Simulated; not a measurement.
# AlGaAs2: other elements on the same sites, part 2 of 2

The structure type of AlGaAs2 is kept and its elements are changed: Al → In, As → P. Wanted are volume, gap and formation energy of each.

DFT PBE, scalar-relativistic, plane waves, PAW. Earlier steps stand in the parts before.

### Step 5. Full relaxation (InGaP2)

Contents of input.yaml:

```yaml
crystal:
  lattice:
    - [2.0268835761, 1.1702217783, 6.6452044284]
    - [-2.0268835761, 1.1702217783, 6.6452044284]
    - [0.0, -2.3404435565, 6.6452044284]
  atoms:
    - { symbol: In, position: [1.0004780944, 1.0004780944, 1.0004780944] }
    - { symbol: Ga, position: [0.5001742383, 0.5001742383, 0.5001742383] }
    - { symbol: P, position: [0.1297914111, 0.1297914111, 0.1297914111] }
    - { symbol: P, position: [0.6195572562, 0.6195572562, 0.6195572562] }
basis:
  ecutwfc: 420
kpoints:
  mp_grid: { grid: [12, 12, 12] }
hamiltonian:
  xc: pbe
scf:
  occupations: { method: gaussian, width: 0.02 }
output:
  forces: true
  stress: true
  eigenvalues: true
relax:
  adjacent_minimum: "off"
  f_tol: 0.01
  max_steps: 60
  cell: { stress_tol: 0.1 }
```

Launch:

```console
> dft run input.yaml --threads 1 --pin off --max-ram 2560MiB --backend cpu --events-out ev --progress --plain --runs-dir out
```

The log of the run:

```text
Warning: RAYON_NUM_THREADS=1 ignored (pool sized by the plan → 1); use --threads N
basis.fft_grid_basis auto: the FFT boxes are laid along the combinations [[1, 0, -1], [0, 1, -1], [0, 0, 1]] of the cell's own vectors, 4.054, 4.054 and 7.045 Å long. The dense box has 30×30×48 points. Along the cell's own vectors, as sized, it would have 48×48×48, 2.56 times as many. Of the 6 symmetry operations that the crystal satisfies within crystal.symmetry.tolerance (time reversal apart; of a slab, those that keep its plane) the dense box along the cell's own vectors carries 6, and the one as laid loses 4 of those. basis.fft_grid_basis: typed keeps the cell's own vectors: state it where this run's energies or levels are differenced outside the engine with another run's, or held beside a run that keeps those vectors.
Engine: dft, x86_64-unknown-linux-gnu
Pseudopotentials: kind: paw
Pseudopotential: In, paw, valence charge 13, recommended cutoff 420 eV (normal), In.paw
Pseudopotential: Ga, paw, valence charge 13, recommended cutoff 420 eV (normal), Ga.paw
Pseudopotential: P, paw, valence charge 5, recommended cutoff 420 eV (normal), P.paw
Functional definition: PBE
  parameter kappa = 0.804
  parameter beta = 0.06672455060314922
  exchange = pbe_x(kappa = kappa, mu = beta*pi^2/3)
  correlation = pbe_c(beta = beta)
Crystal: 4 atoms, lattice volume = 94.571 Å³
Basis set: ecut = 420 eV, 1853 PW (Γ), FFT grids on a1−a3, a2−a3, a3, exchange–correlation on 60×60×96 points (8 copies of the dense FFT grid, shifted against one another)
Bands: 22, of which v1, the nominal top of the filled ones, is band 18 counted from 1 (17 counted from 0)
Symmetry: 6 space group operations
Space group: R3m (ITA 160), of the structure as read, at distance tolerance 4.6e-5 Å
k-points: 189 of 1728 (time reversal used)
Non-local potential: In, projectors of the file, l = 0: 2, l = 1: 2, l = 2: 2, l = 3: 2
Non-local potential: Ga, projectors of the file, l = 0: 2, l = 1: 2, l = 2: 3, l = 3: 1
Non-local potential: P, projectors of the file, l = 0: 2, l = 1: 2, l = 2: 2
PAW form: soft (Blöchl's): semilocal exchange-correlation on the pseudo side does not see the compensation charge
PAW one-centre angular grid: In, 590 points (default); XC on 64 Gauss nodes
PAW one-centre angular grid: Ga, 590 points (default); XC on 64 Gauss nodes
PAW one-centre angular grid: P, 110 points (default); XC on 64 Gauss nodes
Initial density: superposition of atomic densities (neutral atoms: chi_scale 0, normalization atom), corrected by the library's trained network
Initial wavefunctions: pseudopotential atomic-orbital guess
Functional: x = pbe(κ = 0.804, μ = 0.2195149727645171), c = pbe(β = 0.06672455060314922)
SCF iter   1: F=—  HF=-10893.427797 eV  |F-HF|=—  |Δ(HF+E_count)|=         —  Δρ=1.75e-3  dr2=7.26e-3  ethr=1.77e-3  ⟨swp⟩=7.1  Hψ=22336  notcnv=0
preconditioner: auto → Resta (q_TF=auto, 2.323 Å⁻¹)  ε∞=3.9  [insulator: Δε(μ)=0.563 eV  Ē_g=13.436 eV  σ=0.020 eV  W_gap=1.00  n_scr=22 (ndim 8)  ℏωp=22.9 eV  f_vac=0.020  D(μ)=0.00/eV (n_scr^D=0)  ε∞_Penn≈3.9]
SCF iter   2: F=—  HF=-10893.422835 eV  |F-HF|=—  |Δ(HF+E_count)|=   4.96e-3  Δρ=9.81e-4  dr2=1.36e-3  ethr=2.02e-5  ⟨swp⟩=2.4  Hψ=9967  notcnv=0
SCF iter   3: F=—  HF=-10893.422667 eV  |F-HF|=—  |Δ(HF+E_count)|=   1.68e-4  Δρ=4.14e-4  dr2=2.77e-4  ethr=3.79e-6  ⟨swp⟩=2.0  Hψ=8075  notcnv=0
SCF iter   4: F=—  HF=-10893.422685 eV  |F-HF|=—  |Δ(HF+E_count)|=   1.85e-5  Δρ=1.90e-4  dr2=5.39e-5  ethr=7.68e-7  ⟨swp⟩=2.0  Hψ=7526  notcnv=0
SCF iter   5: F=—  HF=-10893.422717 eV  |F-HF|=—  |Δ(HF+E_count)|=   3.13e-5  Δρ=7.67e-5  dr2=8.57e-6  ethr=1.50e-7  ⟨swp⟩=3.0  Hψ=7751  notcnv=0
SCF iter   6: F=—  HF=-10893.422729 eV  |F-HF|=—  |Δ(HF+E_count)|=   1.22e-5  Δρ=2.40e-5  dr2=8.10e-7  ethr=2.38e-8  ⟨swp⟩=2.0  Hψ=7627  notcnv=0
SCF iter   7: F=-10893.422730 eV  HF=-10893.422730 eV  |F-HF|=3.47e-8  |Δ(HF+E_count)|=   1.43e-6  Δρ=7.00e-6  dr2=6.25e-8  ethr=2.78e-10  ⟨swp⟩=4.2  Hψ=21826  notcnv=0
SCF 1 converged in 7 iterations: F = -10893.422730 eV  dr2 = 6.25e-8
relax step   1: F+E_penalty+E_count = -10893.42273021 eV  Δ(F+E_penalty+E_count) = +0.000e0 eV  max|allowed force component| = 1.823e-2 eV/Å  Δτ_max = 0.0000 Å  P = -0.005 GPa  Ω = 94.571 Å³  (7 SCF iters, dr2 threshold 1.00e-7 eV, accepted)
Crystal: 4 atoms, lattice volume = 94.565 Å³
Initial density: handed on by an earlier stage of this run
Initial wavefunctions: those handed on with the density
iter 1 solved again at ethr=9.91e-9 eV; its pass at ethr=3.10e-3 eV (dr2=3.57e-6 eV) is discarded
SCF iter   1: F=—  HF=-10893.422757 eV  |F-HF|=—  |Δ(HF+E_count)|=         —  Δρ=8.27e-5  dr2=3.53e-6  ethr=9.91e-9  ⟨swp⟩=3.0  Hψ=25235  notcnv=0
preconditioner: auto → Resta (q_TF=auto, 2.323 Å⁻¹)  ε∞=3.9  [insulator: Δε(μ)=0.532 eV  Ē_g=13.424 eV  σ=0.020 eV  W_gap=1.00  n_scr=22 (ndim 8)  ℏωp=22.9 eV  f_vac=0.016  D(μ)=0.00/eV (n_scr^D=0)  ε∞_Penn≈3.9]
SCF iter   2: F=—  HF=-10893.422753 eV  |F-HF|=—  |Δ(HF+E_count)|=   3.99e-6  Δρ=4.14e-5  dr2=1.08e-6  ethr=9.79e-9  ⟨swp⟩=2.0  Hψ=6070  notcnv=0
SCF iter   3: F=—  HF=-10893.422753 eV  |F-HF|=—  |Δ(HF+E_count)|=   1.34e-7  Δρ=6.04e-6  dr2=4.41e-8  ethr=3.01e-9  ⟨swp⟩=2.3  Hψ=6843  notcnv=0
SCF iter   4: F=-10893.422753 eV  HF=-10893.422753 eV  |F-HF|=2.54e-9  |Δ(HF+E_count)|=   8.77e-9  Δρ=2.33e-6  dr2=4.74e-9  ethr=5.77e-11  ⟨swp⟩=6.1  Hψ=19280  notcnv=0
SCF 2 converged in 4 iterations: F = -10893.422753 eV  dr2 = 4.74e-9
relax step   2: F+E_penalty+E_count = -10893.42275334 eV  Δ(F+E_penalty+E_count) = -2.313e-5 eV  max|allowed force component| = 5.265e-3 eV/Å  Δτ_max = 0.0013 Å  P = -0.004 GPa  Ω = 94.565 Å³  energy of the carried Pulay correction = +1.229e-6 eV  (4 SCF iters, dr2 threshold 2.08e-8 eV, accepted)
Initial wavefunctions: pseudopotential atomic-orbital guess (no wavefunctions were taken with the density)
iter 1 solved again at ethr=6.99e-7 eV; its pass at ethr=3.10e-3 eV (dr2=2.52e-4 eV) is discarded
SCF iter   1: F=—  HF=-10893.422646 eV  |F-HF|=—  |Δ(HF+E_count)|=         —  Δρ=6.31e-5  dr2=8.40e-8  ethr=6.99e-7  ⟨swp⟩=3.0  Hψ=32598  notcnv=0
eigensolver tolerance schedule: the retry pair's looser diagonalisation over-reported the residual by 2993.36 of it (diagonalisation noise at 2.08 of the residual, at the tolerance the schedule requests for it); recorded, not acted on — ethr = c·dr2/N_el stays at c = 1.0e-1
SCF iter   2: F=—  HF=-10893.422726 eV  |F-HF|=—  |Δ(HF+E_count)|=   7.92e-5  Δρ=3.19e-5  dr2=2.46e-8  ethr=2.33e-10  ⟨swp⟩=3.2  Hψ=10249  notcnv=0
SCF iter   3: F=—  HF=-10893.422753 eV  |F-HF|=—  |Δ(HF+E_count)|=   2.71e-5  Δρ=6.05e-6  dr2=3.75e-9  ethr=6.84e-11  ⟨swp⟩=2.0  Hψ=7586  notcnv=0
SCF iter   4: F=—  HF=-10893.422753 eV  |F-HF|=—  |Δ(HF+E_count)|=   8.85e-7  Δρ=1.05e-6  dr2=5.28e-10  ethr=1.04e-11  ⟨swp⟩=2.0  Hψ=7208  notcnv=0
SCF iter   5: F=-10893.422753 eV  HF=-10893.422753 eV  |F-HF|=7.49e-10  |Δ(HF+E_count)|=   1.17e-8  Δρ=4.53e-7  dr2=1.51e-10  ethr=1.00e-12  ⟨swp⟩=5.9  Hψ=18378  notcnv=0
SCF 3 converged in 5 iterations: F = -10893.422753 eV  dr2 = 1.51e-10
relax step   3: F+E_penalty+E_count = -10893.42275350 eV  Δ(F+E_penalty+E_count) = -1.600e-7 eV  max|allowed force component| = 5.256e-3 eV/Å  Δτ_max = 0.0000 Å  P = -0.004 GPa  Ω = 94.565 Å³  stress off target by 2.77e-2 GPa  SCF on the basis re-selected at this cell (its energy is not comparable with the rows above)  (5 SCF iters)
basis re-selected at this cell: Δ(F+E_penalty+E_count) = -1.600e-7 eV, ΔP = -0.000 GPa vs the last step (what re-selecting the basis moved, of the pressure what is left beyond the Pulay correction that the steps carried, after the strain that the cell walked since its last selection, with what the two solves' SCF thresholds leave and, on support functions, any second-order correction that the steps lacked; it is no measure of the basis error at this ecutwfc). This SCF's stress stands 2.77e-2 GPa from its target on what of the cell is left free (relax.cell.stress_tol is 1.00e-1 GPa) and its largest allowed force component is 5.26e-3 eV/Å (relax.f_tol is 1.00e-2 eV/Å): within both
SCF converged after 5 iterations
Free energy (F): -10893.422753 eV
Harris-Foulkes:  -10893.422753 eV  (|F-HF|=7.49e-10)
Internal energy: -10893.422753 eV  (E = F + TS)
E sigma→0 (E₀):  -10893.422753 eV
Fermi energy:    6.905428 eV
--- Per-component energies (eV) ---
  E_band       = -125.221157
  E_kinetic    = 497.400823
  E_local      = -3666.145832  (includes V_loc(G=0)·N_el)
  E_nonlocal   = 860.351160
  E_hartree    = 1596.395862
  E_xc         = -406.081414
  E_vxc        = -277.178048  (∫ρ·V_xc dr)
  E_paw        = -7284.129157  (= ΣΔE_a)
  E_vpaw       = -732.441585  (= ΣTr[D̂ρ^β])
  E_aug_tail   = -0.000082  (compensation charges beyond the density's cutoff)
  E_ewald      = -2491.214114
  E_smearing   = -0.000000  (= −TS)
  E_closure    = 0.000000  (closes the sum)
  Σ components = -10893.422753   (vs F -10893.422753, Δ=0.00e0)
--- Forces (eV/Å), atoms counted from 1 ---
  atom   1  In     0.00000000    -0.00000000    -0.00212693
  atom   2  Ga     0.00000000     0.00000000     0.00525566
  atom   3  P     -0.00000000     0.00000000     0.00097431
  atom   4  P     -0.00000000    -0.00000000    -0.00410393
  max |Σ_I F_I| component: 8.92e-7 eV/Å
--- Stress (GPa, compression-positive) ---
        0.007571       0.000000       0.000000
        0.000000       0.007571      -0.000000
        0.000000      -0.000000      -0.027743
  P = ⅓ Tr σ = -0.0042 GPa (-0.042 kbar)
--- Band table (eV; the first three rows and the last of 189) ---
  k-point 0: bands = ["-8.0553", "-7.9987", "-7.9987", "-7.9404", "-7.9404", "-7.5726", "-7.5161", "-7.5161", "-7.3774", "-7.3774", "-5.1608", "-3.3796", "0.5494", "5.4754", "5.4754", "6.4378", "6.6392", "6.6392", "7.1712", "8.2484", "10.4457", "10.4457"]
  k-point 1: bands = ["-8.0546", "-8.0008", "-7.9970", "-7.9412", "-7.9402", "-7.5746", "-7.5175", "-7.5115", "-7.3801", "-7.3769", "-5.0871", "-3.3306", "0.5938", "4.9009", "5.3888", "5.8682", "6.3723", "6.4876", "7.8508", "8.6897", "10.3308", "10.6664"]
  k-point 2: bands = ["-8.0533", "-8.0063", "-7.9924", "-7.9432", "-7.9395", "-7.5861", "-7.5148", "-7.4995", "-7.3869", "-7.3750", "-4.8713", "-3.1930", "0.7041", "3.9513", "4.7732", "5.1750", "6.0598", "6.1296", "8.5795", "9.3146", "10.1525", "11.0131"]
  k-point 188: bands = ["-8.0532", "-7.9980", "-7.9980", "-7.9398", "-7.9398", "-7.5783", "-7.5172", "-7.5172", "-7.3778", "-7.3778", "-4.6229", "-4.3113", "2.7551", "3.0814", "5.6828", "5.6828", "6.2722", "6.2722", "7.7760", "8.9782", "10.9141", "10.9141"]
--- Relaxed structure (2 steps of the walk, 2 accepted, 1 SCFs on fresh bases) ---
  F+E_penalty+E_count = -10893.42275350 eV   max|allowed force component| = 5.256e-3 eV/Å   (the final SCF, on the basis selected at the relaxed cell)
  cell:  # Å, volume = 94.5653 Å³
    - [2.026566367428161, 1.1700386377819623, 6.646904434387511]
    - [-2.026566367428161, 1.1700386377819623, 6.646904434387511]
    - [3.798102487795804e-20, -2.340077275513911, 6.6469044343963155]
  atoms:
    - { symbol: In, position: [1.0005412717227826, 1.0005412717227826, 1.0005412717227824] }
    - { symbol: Ga, position: [0.5002058894163868, 0.5002058894163868, 0.5002058894163867] }
    - { symbol: P, position: [0.1297506309025123, 0.1297506309025123, 0.1297506309025123] }
    - { symbol: P, position: [0.6195032079583184, 0.6195032079583184, 0.6195032079583184] }
```

It took 2.3 min on 1 thread of Intel Xeon Platinum 8259CL at 2.50GHz (Skylake/Cascade Lake), shared host; peak memory 0.69 GiB.

Relaxation path:

```
step  E - E(step 1) (eV/cell)  largest force component (eV/Å)  pressure (GPa)  volume (Å³)
   1                   0.0000                          0.0182           -0.01        94.57
   2                   0.0000                          0.0053            0.00        94.57
   3                   0.0000                          0.0053            0.00        94.57
```

Step 1 is the start. Step 3 repeats the geometry before it on a plane-wave basis chosen anew for that cell, so its energy need not be comparable with the rows above.

Lengths and angles in the start's conventional setting:

|  | before | after | change |
| --- | --- | --- | --- |
| a (Å) | 4.054 | 4.053 | 0.0 % |
| b (Å) | 4.054 | 4.053 | 0.0 % |
| c (Å) | 19.936 | 19.941 | 0.0 % |
| volume (Å³/atom) | 23.64 | 23.64 | 0.0 % |
| shortest distance (Å) | 2.380 | 2.379 | 0.0 % |
| space group (0.01 Å) | R3m | R3m | same |

The run keeps the 6 symmetry operations of the start, so it could not have lowered the symmetry.

### Step 6. The gap over the whole zone (InGaP2)

Contents of input.yaml:

```yaml
crystal:
  lattice:
    - [2.0265663674, 1.1700386378, 6.6469044344]
    - [-2.0265663674, 1.1700386378, 6.6469044344]
    - [0.0, -2.3400772755, 6.6469044344]
  atoms:
    - { symbol: In, position: [1.0005412717, 1.0005412717, 1.0005412717] }
    - { symbol: Ga, position: [0.5002058894, 0.5002058894, 0.5002058894] }
    - { symbol: P, position: [0.1297506309, 0.1297506309, 0.1297506309] }
    - { symbol: P, position: [0.619503208, 0.619503208, 0.619503208] }
basis:
  ecutwfc: 420
kpoints:
  mp_grid: { grid: [12, 12, 12] }
  band_path: { path: [VBM, CBM], npoints: 2 }
hamiltonian:
  xc: pbe
scf:
  occupations: { method: gaussian, width: 0.02 }
output:
  forces: true
  stress: true
  eigenvalues: true
checkpoint:
  read: start.run
  write: ck
  compress: false
  write_wavefunctions: false
  write_every: 100000
```

Launch:

```console
> dft run input.yaml --threads 1 --pin off --max-ram 2560MiB --backend cpu --events-out ev --progress --plain --runs-dir out
```

The log of the run:

```text
Warning: RAYON_NUM_THREADS=1 ignored (pool sized by the plan → 1); use --threads N
basis.fft_grid_basis auto: the FFT boxes are laid along the combinations [[1, 0, -1], [0, 1, -1], [0, 0, 1]] of the cell's own vectors, 4.053, 4.053 and 7.047 Å long. The dense box has 30×30×48 points. Along the cell's own vectors, as sized, it would have 48×48×48, 2.56 times as many. Of the 6 symmetry operations that the crystal satisfies within crystal.symmetry.tolerance (time reversal apart; of a slab, those that keep its plane) the dense box along the cell's own vectors carries 6, and the one as laid loses 4 of those. basis.fft_grid_basis: typed keeps the cell's own vectors: state it where this run's energies or levels are differenced outside the engine with another run's, or held beside a run that keeps those vectors.
Engine: dft, x86_64-unknown-linux-gnu
Pseudopotentials: kind: paw
Pseudopotential: In, paw, valence charge 13, recommended cutoff 420 eV (normal), In.paw
Pseudopotential: Ga, paw, valence charge 13, recommended cutoff 420 eV (normal), Ga.paw
Pseudopotential: P, paw, valence charge 5, recommended cutoff 420 eV (normal), P.paw
Functional definition: PBE
  parameter kappa = 0.804
  parameter beta = 0.06672455060314922
  exchange = pbe_x(kappa = kappa, mu = beta*pi^2/3)
  correlation = pbe_c(beta = beta)
Crystal: 4 atoms, lattice volume = 94.565 Å³
Basis set: ecut = 420 eV, 1853 PW (Γ), FFT grids on a1−a3, a2−a3, a3, exchange–correlation on 60×60×96 points (8 copies of the dense FFT grid, shifted against one another)
Bands: 22, of which v1, the nominal top of the filled ones, is band 18 counted from 1 (17 counted from 0)
Symmetry: 6 space group operations
Space group: R3m (ITA 160), of the structure as read, at distance tolerance 4.6e-5 Å
k-points: 189 of 1728 (time reversal used)
Non-local potential: In, projectors of the file, l = 0: 2, l = 1: 2, l = 2: 2, l = 3: 2
Non-local potential: Ga, projectors of the file, l = 0: 2, l = 1: 2, l = 2: 3, l = 3: 1
Non-local potential: P, projectors of the file, l = 0: 2, l = 1: 2, l = 2: 2
PAW form: soft (Blöchl's): semilocal exchange-correlation on the pseudo side does not see the compensation charge
PAW one-centre angular grid: In, 590 points (default); XC on 64 Gauss nodes
PAW one-centre angular grid: Ga, 590 points (default); XC on 64 Gauss nodes
PAW one-centre angular grid: P, 110 points (default); XC on 64 Gauss nodes
Initial density: read from a saved state, or passed on in memory by an earlier SCF of this step, an earlier step, the calling program or the single point that the run made first
Initial wavefunctions: pseudopotential atomic-orbital guess
Functional: x = pbe(κ = 0.804, μ = 0.2195149727645171), c = pbe(β = 0.06672455060314922)
iter 1 solved again at ethr=6.96e-7 eV; its pass at ethr=3.10e-3 eV (dr2=2.51e-4 eV) is discarded
SCF iter   1: F=—  HF=-10893.422753 eV  |F-HF|=—  |Δ(HF+E_count)|=         —  Δρ=3.64e-6  dr2=6.58e-9  ethr=6.96e-7  ⟨swp⟩=3.0  Hψ=32599  notcnv=0
eigensolver tolerance schedule: the retry pair's looser diagonalisation over-reported the residual by 38092.56 of it (diagonalisation noise at an unbounded share of the residual, at the tolerance the schedule requests for it); recorded, not acted on — ethr = c·dr2/N_el stays at c = 1.0e-1
preconditioner: auto → Resta (q_TF=auto, 2.323 Å⁻¹)  ε∞=3.9  [insulator: Δε(μ)=0.532 eV  Ē_g=13.424 eV  σ=0.020 eV  W_gap=1.00  n_scr=22 (ndim 8)  ℏωp=22.9 eV  f_vac=0.016  D(μ)=0.00/eV (n_scr^D=0)  ε∞_Penn≈3.9]
SCF iter   2: F=—  HF=-10893.422754 eV  |F-HF|=—  |Δ(HF+E_count)|=   4.25e-7  Δρ=2.61e-6  dr2=3.84e-9  ethr=1.83e-11  ⟨swp⟩=8.8  Hψ=22631  notcnv=0
SCF iter   3: F=-10893.422753 eV  HF=-10893.422753 eV  |F-HF|=1.21e-9  |Δ(HF+E_count)|=   2.37e-9  Δρ=1.33e-6  dr2=9.40e-10  ethr=1.07e-11  ⟨swp⟩=2.0  Hψ=12471  notcnv=0
SCF 1 converged in 3 iterations: F = -10893.422753 eV  dr2 = 9.40e-10
NSCF: frozen V_eff on 32 k-points
NSCF: frozen V_eff on 32 k-points
NSCF: frozen V_eff on 32 k-points
NSCF: frozen V_eff on 10 k-points
NSCF: frozen V_eff on 5 k-points
NSCF: frozen V_eff on 3 k-points
NSCF: frozen V_eff on 3 k-points
NSCF: frozen V_eff on 3 k-points
NSCF: frozen V_eff on 3 k-points
NSCF: frozen V_eff on 3 k-points
NSCF: frozen V_eff on 3 k-points
SCF converged after 3 iterations
Free energy (F): -10893.422753 eV
Harris-Foulkes:  -10893.422753 eV  (|F-HF|=1.21e-9)
Internal energy: -10893.422753 eV  (E = F + TS)
E sigma→0 (E₀):  -10893.422753 eV
Fermi energy:    6.905425 eV
--- Per-component energies (eV) ---
  E_band       = -125.222406
  E_kinetic    = 497.400550
  E_local      = -3666.147558  (includes V_loc(G=0)·N_el)
  E_nonlocal   = 860.351592
  E_hartree    = 1596.397372
  E_xc         = -406.081313
  E_vxc        = -277.177912  (∫ρ·V_xc dr)
  E_paw        = -7284.129201  (= ΣΔE_a)
  E_vpaw       = -732.441872  (= ΣTr[D̂ρ^β])
  E_aug_tail   = -0.000082  (compensation charges beyond the density's cutoff)
  E_ewald      = -2491.214114
  E_smearing   = -0.000000  (= −TS)
  E_closure    = -0.000000  (closes the sum)
  Σ components = -10893.422753   (vs F -10893.422753, Δ=0.00e0)
--- Forces (eV/Å), atoms counted from 1 ---
  atom   1  In     0.00000000    -0.00000000    -0.00212764
  atom   2  Ga     0.00000000     0.00000000     0.00525636
  atom   3  P     -0.00000000     0.00000000     0.00097696
  atom   4  P     -0.00000000    -0.00000000    -0.00410597
  max |Σ_I F_I| component: 2.89e-7 eV/Å
--- Stress (GPa, compression-positive) ---
        0.007595       0.000000       0.000000
        0.000000       0.007595      -0.000000
        0.000000      -0.000000      -0.027723
  P = ⅓ Tr σ = -0.0042 GPa (-0.042 kbar)
--- Band table (eV; the first three rows and the last of 189) ---
  k-point 0: bands = ["-8.0553", "-7.9987", "-7.9987", "-7.9405", "-7.9405", "-7.5727", "-7.5162", "-7.5162", "-7.3775", "-7.3775", "-5.1608", "-3.3796", "0.5494", "5.4754", "5.4754", "6.4378", "6.6392", "6.6392", "7.1712", "8.2484", "10.4457", "10.4457"]
  k-point 1: bands = ["-8.0547", "-8.0009", "-7.9970", "-7.9412", "-7.9402", "-7.5747", "-7.5175", "-7.5116", "-7.3801", "-7.3770", "-5.0872", "-3.3306", "0.5938", "4.9009", "5.3888", "5.8682", "6.3723", "6.4876", "7.8508", "8.6897", "10.3308", "10.6664"]
  k-point 2: bands = ["-8.0534", "-8.0063", "-7.9925", "-7.9433", "-7.9395", "-7.5862", "-7.5148", "-7.4995", "-7.3870", "-7.3750", "-4.8713", "-3.1930", "0.7041", "3.9513", "4.7732", "5.1750", "6.0598", "6.1296", "8.5795", "9.3146", "10.1525", "11.0131"]
  k-point 188: bands = ["-8.0532", "-7.9981", "-7.9981", "-7.9399", "-7.9399", "-7.5783", "-7.5173", "-7.5173", "-7.3779", "-7.3779", "-4.6229", "-4.3113", "2.7551", "3.0814", "5.6828", "5.6828", "6.2722", "6.2722", "7.7760", "8.9782", "10.9140", "10.9140"]
```

Run time: 57 s. Hardware: 1 thread of Intel Xeon Platinum 8259CL at 2.50GHz (Skylake/Cascade Lake), shared host; peak memory 0.63 GiB.

start.run is the saved state of the run that this one goes on from.

Valence top (0.000, 0.000, 0.000), conduction bottom (0.000, 0.000, 0.000) in fractional k; the gap is 0.532 eV.

### Step 7. Side by side

| swap | formula | volume (Å³/atom) | a (Å) | b (Å) | c (Å) | gap (eV) | space group | ΔH_f (eV/atom) |
| --- | --- | --- | --- | --- | --- | --- | --- | --- |
| none | AlGaAs2 | 23.61 | 7.026 | 7.026 | 7.026 | 0.68 d | R3m (160) | -0.417 |
| Al → In, As → P | InGaP2 | 23.64 | 7.047 | 7.047 | 7.047 | 0.53 d | R3m (160) | -0.302 |

Lengths are those of the computed cell. Gaps are Kohn-Sham gaps over the whole zone (d direct, i indirect). Formation energies count from the elements' standard states in the same functional (gases as molecules), at zero temperature and without zero-point motion.

### Step 8. What came out

This closing draws on all 2 parts.

```
                quantity                                           value
Al → In, As → P (InGaP2)  23.64 Å³/atom, gap 0.53 eV, ΔH_f -0.30 eV/atom
```

**Reading.** The volume per atom moves by +0.1 % with Al → In, As → P. Both keep a gap; it moves in InGaP2, from 0.68 to 0.53 eV. AlGaAs2 has the lowest formation energy in this structure (-0.42 eV/atom). A negative value alone does not show stability: other structures and competing compounds were not computed.
